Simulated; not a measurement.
# CaNi2Ge2: one candidate structure

Aim: relax CaNi2Ge2 from this start, structure listed in a database for this formula (I4/mmm, No. 139), and see where it ends.

Method: DFT PBE, scalar-relativistic, plane waves, PAW.

## Step 1: The starting structure

It takes space group I4/mmm (No. 139, tetragonal). The conventional cell has a = 4.053 Å, b = 4.053 Å, c = 9.977 Å, α = 90.00°, β = 90.00°, γ = 90.00°. Ca (site symmetry 4/mmm) has 8 Ge at 3.15 Å and 8 Ni at 3.21 Å as nearest neighbours. Ni (site symmetry -4m2) has 4 Ge at 2.34 Å as nearest neighbours. Ge (site symmetry 4mm) is surrounded by 4 Ni at 2.34 Å and 1 Ge at 2.63 Å.

Coordinates:

```xyz
5
Lattice="-2.0264 2.0264 4.9885 2.0264 -2.0264 4.9885 2.0264 2.0264 -4.9885" Properties=species:S:1:pos:R:3 pbc="T T T"
Ca    0.0000    0.0000    0.0000
Ni    0.0000    2.0264    2.4943
Ni    2.0264    0.0000    2.4943
Ge    0.0000    0.0000    3.6713
Ge    0.0000    0.0000    6.3057
```

## Step 2: Quick check of gap, pressure and forces

Input file input.yaml:

```yaml
crystal:
  lattice:
    - [-2.0264353521, 2.0264353521, 4.9885328284]
    - [2.0264353521, -2.0264353521, 4.9885328284]
    - [2.0264353521, 2.0264353521, -4.9885328284]
  atoms:
    - { symbol: Ca, position: [0.0, 0.0, 0.0] }
    - { symbol: Ni, position: [0.75, 0.25, 0.5], spin: 2.0 }
    - { symbol: Ni, position: [0.25, 0.75, 0.5], spin: 2.0 }
    - { symbol: Ge, position: [0.3679781, 0.3679781, 0.0] }
    - { symbol: Ge, position: [0.6320219, 0.6320219, 0.0] }
basis:
  ecutwfc: 420
kpoints:
  mp_grid: { grid: [6, 6, 6] }
hamiltonian:
  xc: pbe
scf:
  occupations: { method: gaussian, width: 0.1 }
  lower_state_search: "off"
output:
  forces: true
  stress: true
  eigenvalues: true
  populations: true
magnetization:
  spin_polarized: true
```

Run with:

```bash
$ dft run input.yaml --threads 1 --pin off --max-ram 2560MiB --backend cpu --events-out ev --progress --plain --runs-dir out
```

Standard output, cut to the lines that bear on the results:

```text
[...]
SCF converged after 13 iterations
Magnetization: -0.0000 μB (37.0000 up, 37.0000 down)
Absolute magnetization: 0.0000 μB (∫|ρ↑−ρ↓|, with the PAW one-centre terms)
Spin contamination: 0.0000 ħ² per cell (⟨S²⟩ above its minimum at these occupations)
Per-site moments (μB) at R_I (Å): [(-5.329001173101527e-7, 1.3010352690481124), (-1.856422690850158e-6, 0.9666897129876555), (-1.8564226907769415e-6, 0.9666897129876555), (-1.842548300395367e-7, 0.9666897129876555), (-1.8425483008980026e-7, 0.9666897129876555)]
Free energy (F): -22088.986148 eV
[...]
E sigma→0 (E₀):  -22088.979139 eV
Entropy (-TS):   -0.014019 eV (-2.804 meV/atom)
Fermi energy:    12.524595 eV
[...]
--- Forces (eV/Å), atoms counted from 1 ---
  atom   1  Ca     0.00000000     0.00000000     0.00000000
  atom   2  Ni     0.00000000    -0.00000000    -0.00000000
  atom   3  Ni    -0.00000000    -0.00000000     0.00000000
  atom   4  Ge     0.00000000    -0.00000000     0.17593321
  atom   5  Ge     0.00000000    -0.00000000    -0.17593321
[...]
--- Stress (GPa, compression-positive) ---
        3.323436      -0.000000       0.000000
       -0.000000       3.323436      -0.000000
        0.000000      -0.000000       1.953822
  P = ⅓ Tr σ = 2.8669 GPa (28.669 kbar)
--- Band table (eV; the first three rows and the last of 60) ---
[...]
--- Löwdin populations: 5 sites ---
  site symbol       q [e]    m [muB]
     0     Ca      8.3815    -0.0000
     1     Ni     17.5633    -0.0000
     2     Ni     17.5633    -0.0000
     3     Ge     14.8746    -0.0000
     4     Ge     14.8746    -0.0000
  spilling = 0.010038 (of n_electrons = 74.000000)
```

It took 27 s on 1 thread of Arm Neoverse V1, shared host; peak memory 0.46 GiB.

By site:

```tsv
atom	Löwdin electrons
Ca1	8.38
Ni2	17.56
Ni3	17.56
Ge4	14.87
Ge5	14.87
```

The Löwdin counts miss 0.74 of the 74 electrons, which the atomic orbitals do not span, so they are no charges.

From the probe: pressure 2.9 GPa, largest force 0.18 eV/Å, gap on this mesh none (metal). The gap decides the next run's mesh: 14×14×14 points.

[end of part 1 of 2]
